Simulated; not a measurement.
Crystal: TiNbB2.

```
CELL_PARAMETERS angstrom
3.10046 0.00000 0.00000
0.00000 1.64839 4.33210
0.00000 -1.64839 4.33210
ATOMIC_POSITIONS crystal
Nb 0.50000 0.85360 0.85360
Ti 0.00000 0.14451 0.14451
B 0.00000 0.44347 0.44347
B 0.50000 0.55841 0.55841
```

The cell comes from a database or a generator and needn't be the stable form of this composition.

A run of the program on this cell left the log below. Logs are shortened: lines on timing, memory, paths and dates and some standing lists are left out, and cuts for length are marked.

```text
Warning: RAYON_NUM_THREADS=2 ignored (pool sized by the plan → 2); use --threads N
scf.n_extra_bands = 10 over 16 filled bands (N_el = 31.0): the run solves 26 bands
Engine: dft, x86_64-unknown-linux-gnu
Pseudopotentials: kind: paw
Pseudopotential: Nb, paw, valence charge 13, recommended cutoff 420 eV (normal), Nb.paw
Pseudopotential: Ti, paw, valence charge 12, recommended cutoff 420 eV (normal), Ti.paw
Pseudopotential: B, paw, valence charge 3, recommended cutoff 420 eV (normal), B.paw
Functional definition: PBEsol
  exchange = pbesol_x
  correlation = pbesol_c
Crystal: 4 atoms, lattice volume = 44.281 Å³
Basis set: ecut = 420 eV, 861 PW (Γ), exchange–correlation on 48×64×64 points (8 copies of the dense FFT grid, shifted against one another)
Bands: 26, of which v1, the nominal top of the filled ones, is band 16 counted from 1 (15 counted from 0)
Symmetry: 4 space group operations
Space group: Amm2 (ITA 38), of the structure as read, at distance tolerance 3.5e-5 Å
k-points: 125 of 729 (time reversal used)
Non-local potential: Nb, projectors of the file, l = 0: 3, l = 1: 2, l = 2: 2, l = 3: 1
Non-local potential: Ti, projectors of the file, l = 0: 3, l = 1: 2, l = 2: 3, l = 3: 1
Non-local potential: B, projectors of the file, l = 0: 2, l = 1: 2, l = 2: 1
PAW form: soft (Blöchl's): semilocal exchange-correlation on the pseudo side does not see the compensation charge
PAW frozen core: Nb, regenerated for the run's functional, and the local potential with it (the file was generated under x = pbe(κ = 0.804, μ = 0.2195149727645171), c = pbe(β = 0.06672455060314922))
PAW frozen core: Ti, regenerated for the run's functional, and the local potential with it (the file was generated under x = pbe(κ = 0.804, μ = 0.2195149727645171), c = pbe(β = 0.06672455060314922))
PAW frozen core: B, regenerated for the run's functional, and the local potential with it (the file was generated under x = pbe(κ = 0.804, μ = 0.2195149727645171), c = pbe(β = 0.06672455060314922))
PAW one-centre angular grid: Nb, 590 points (default); XC on 64 Gauss nodes
PAW one-centre angular grid: Ti, 590 points (default); XC on 64 Gauss nodes
PAW one-centre angular grid: B, 110 points (default); XC on 64 Gauss nodes
Initial density: superposition of atomic densities (neutral atoms: chi_scale 0, normalization atom), corrected by the library's trained network
Initial wavefunctions: pseudopotential atomic-orbital guess
Functional: x = pbesol(κ = 0.804, μ = 0.12345679012345678), c = pbesol(β = 0.046)
SCF iter   1: F=—  HF=-7278.184830 eV  |F-HF|=—  |Δ(HF+E_count)|=         —  Δρ=6.85e-3  dr2=2.76e-2  ethr=1.77e-3  ⟨swp⟩=5.6  Hψ=14041  notcnv=0  defer=167
preconditioner: auto → Kerker (q_TF=auto, 2.571 Å⁻¹)  [metal: Δε(μ)=0.001 eV  Ē_g=8.614 eV  σ=0.050 eV  W_gap=0.00  n_scr=12 (ndim 8)  ℏωp=21.6 eV  f_vac=0.000  D(μ)=1.75/eV (n_scr^D=12)]
SCF iter   2: F=—  HF=-7278.179805 eV  |F-HF|=—  |Δ(HF+E_count)|=   5.03e-3  Δρ=3.89e-3  dr2=1.05e-2  ethr=8.92e-5  ⟨swp⟩=2.0  Hψ=5048  notcnv=0  defer=265
SCF iter   3: F=—  HF=-7278.177188 eV  |F-HF|=—  |Δ(HF+E_count)|=   2.62e-3  Δρ=5.11e-4  dr2=2.63e-4  ethr=3.37e-5  ⟨swp⟩=2.0  Hψ=4283  notcnv=0  defer=265
SCF iter   4: F=—  HF=-7278.177125 eV  |F-HF|=—  |Δ(HF+E_count)|=   6.30e-5  Δρ=1.22e-4  dr2=9.30e-6  ethr=8.49e-7  ⟨swp⟩=2.0  Hψ=3624  notcnv=0  defer=265
SCF iter   5: F=—  HF=-7278.177126 eV  |F-HF|=—  |Δ(HF+E_count)|=   1.12e-6  Δρ=1.88e-5  dr2=1.83e-7  ethr=3.00e-8  ⟨swp⟩=2.3  Hψ=3652  notcnv=0  defer=265
SCF iter   6: F=-7278.177126 eV  HF=-7278.177126 eV  |F-HF|=9.84e-9  |Δ(HF+E_count)|=   4.31e-8  Δρ=6.04e-6  dr2=1.29e-8  ethr=3.23e-10  ⟨swp⟩=8.0  Hψ=12049  notcnv=0
SCF 1 converged in 6 iterations: F = -7278.177126 eV  dr2 = 1.29e-8
  greatest PAW one-centre occupation: 0.999 electrons in one spin orbital (limit 2), on the Ti atom at site 1 (counted from 0), in its partial waves of l = 0
NSCF: frozen V_eff on 456 k-points
SCF converged after 6 iterations
Free energy (F): -7278.177126 eV
Harris-Foulkes:  -7278.177126 eV  (|F-HF|=9.84e-9)
Internal energy: -7278.162829 eV  (E = F + TS)
E sigma→0 (E₀):  -7278.169977 eV
Entropy (-TS):   -0.014297 eV (-3.574 meV/atom)
Fermi energy:    15.520013 eV
--- Per-component energies (eV) ---
  E_band       = -170.538694
  E_kinetic    = 765.591668
  E_local      = -1494.889330  (includes V_loc(G=0)·N_el)
  E_nonlocal   = 149.875076
  E_hartree    = 552.797885
  E_xc         = -337.702675
  E_vxc        = -413.607497  (∫ρ·V_xc dr)
  E_paw        = -4190.095123  (= ΣΔE_a)
  E_vpaw       = -283.106270  (= ΣTr[D̂ρ^β])
  E_aug_tail   = 0.000112  (compensation charges beyond the density's cutoff)
  E_ewald      = -2724.097957
  E_core_change = 0.357515  (= ΣΔE_core)
  E_smearing   = -0.014297  (= −TS)
  E_closure    = 0.000000  (closes the sum)
  Σ components = -7278.177126   (vs F -7278.177126, Δ=0.00e0)
--- Forces (eV/Å), atoms counted from 1 ---
  atom   1  Nb     0.00000000     0.00000000     0.15455409
  atom   2  Ti    -0.00000000     0.00000000    -0.08082413
  atom   3  B     -0.00000000     0.00000000    -0.04356115
  atom   4  B      0.00000000     0.00000000    -0.03010667
  max |Σ_I F_I| component: 6.21e-5 eV/Å
--- Stress (GPa, compression-positive) ---
       -5.270780       0.000000      -0.000000
        0.000000      -6.510608       0.000000
       -0.000000       0.000000      -6.045278
  P = ⅓ Tr σ = -5.9422 GPa (-59.422 kbar)
--- Band table (eV; the first three rows and the last of 125) ---
  k-point 0: bands = ["-40.5007", "-38.7006", "-16.9514", "-16.8837", "-16.7514", "-14.8294", "-14.7795", "-14.5637", "4.4715", "9.6875", "12.8586", "12.9882", "13.3802", "13.5671", "15.5376", "16.4941", "17.0467", "17.5394", "18.2718", "18.4026", "19.2431", "21.1130", "21.1799", "22.7207", "23.7008", "24.6660"]
  k-point 1: bands = ["-40.4991", "-38.6985", "-16.9479", "-16.9009", "-16.7487", "-14.8393", "-14.8041", "-14.5616", "4.6399", "9.8290", "11.9181", "13.1313", "13.5308", "14.1162", "15.7527", "16.3947", "16.4611", "17.2047", "18.1034", "19.1470", "19.5582", "20.3593", "21.6937", "22.4655", "23.7148", "24.5865"]
  k-point 2: bands = ["-40.4950", "-38.6934", "-16.9518", "-16.9321", "-16.7419", "-14.9094", "-14.8188", "-14.5564", "5.0787", "10.1177", "11.1420", "13.2832", "13.3111", "14.4322", "15.9673", "15.9722", "16.6984", "16.7457", "17.6492", "19.5132", "19.6390", "20.3274", "21.4579", "22.6878", "23.5359", "24.8749"]
  k-point 124: bands = ["-40.4756", "-38.6605", "-16.9937", "-16.9262", "-16.8721", "-14.9865", "-14.8013", "-14.7563", "7.2631", "8.2983", "11.6411", "12.3587", "13.9091", "14.0824", "15.4113", "15.4874", "15.6460", "16.5787", "17.9770", "18.5687", "19.1358", "20.1267", "22.9265", "23.8366", "25.7119", "26.3355"]
```

**Question.** Write the input and the command behind it.

**Answer.** Projected density of states with PBEsol, no spin polarisation. The files as run (others can give the same):

input.yaml
```yaml
crystal:
  lattice:
    - [3.1004604, 0.0, 0.0]
    - [0.0, 1.64838668, 4.33209582]
    - [0.0, -1.64838668, 4.33209582]
  atoms:
    - { symbol: Nb, position: [0.5, 0.85360459, 0.85360459] }
    - { symbol: Ti, position: [0.0, 0.14451185, 0.14451185] }
    - { symbol: B, position: [0.0, 0.44347223, 0.44347223] }
    - { symbol: B, position: [0.5, 0.55841133, 0.55841133] }
hamiltonian:
  xc: pbesol
  pseudopotentials: { kind: paw }
kpoints:
  mp_grid: { grid: [9, 9, 9] }
scf:
  occupations: { method: fermi_dirac, width: 0.05 }
  n_extra_bands: 10
output:
  forces: true
  stress: true
  eigenvalues: true
  dos: { projected: true, de: 0.05, nscf_kmesh: { grid: [14, 14, 14] } }
```

Potentials or basis: built-in PAW.
Launch:
```bash
$ dft run input.yaml --threads 2 --pin off --max-ram 5632MiB --backend cpu --events-out ev --progress --plain --runs-dir out
```

Caveat: the PAW data sets come from PBE, with cores solved anew for the run's functional, which leaves a small shift of forces and pressure; the density of states is complete only up to the lowest level of the last band computed.

Timing: the run behind this (4 atoms in its input) took 8.1 s on 2 threads of AMD EPYC 9R45 (Zen 5), with a peak memory of 0.59 GiB. The host was shared with other jobs. The program was a development build.
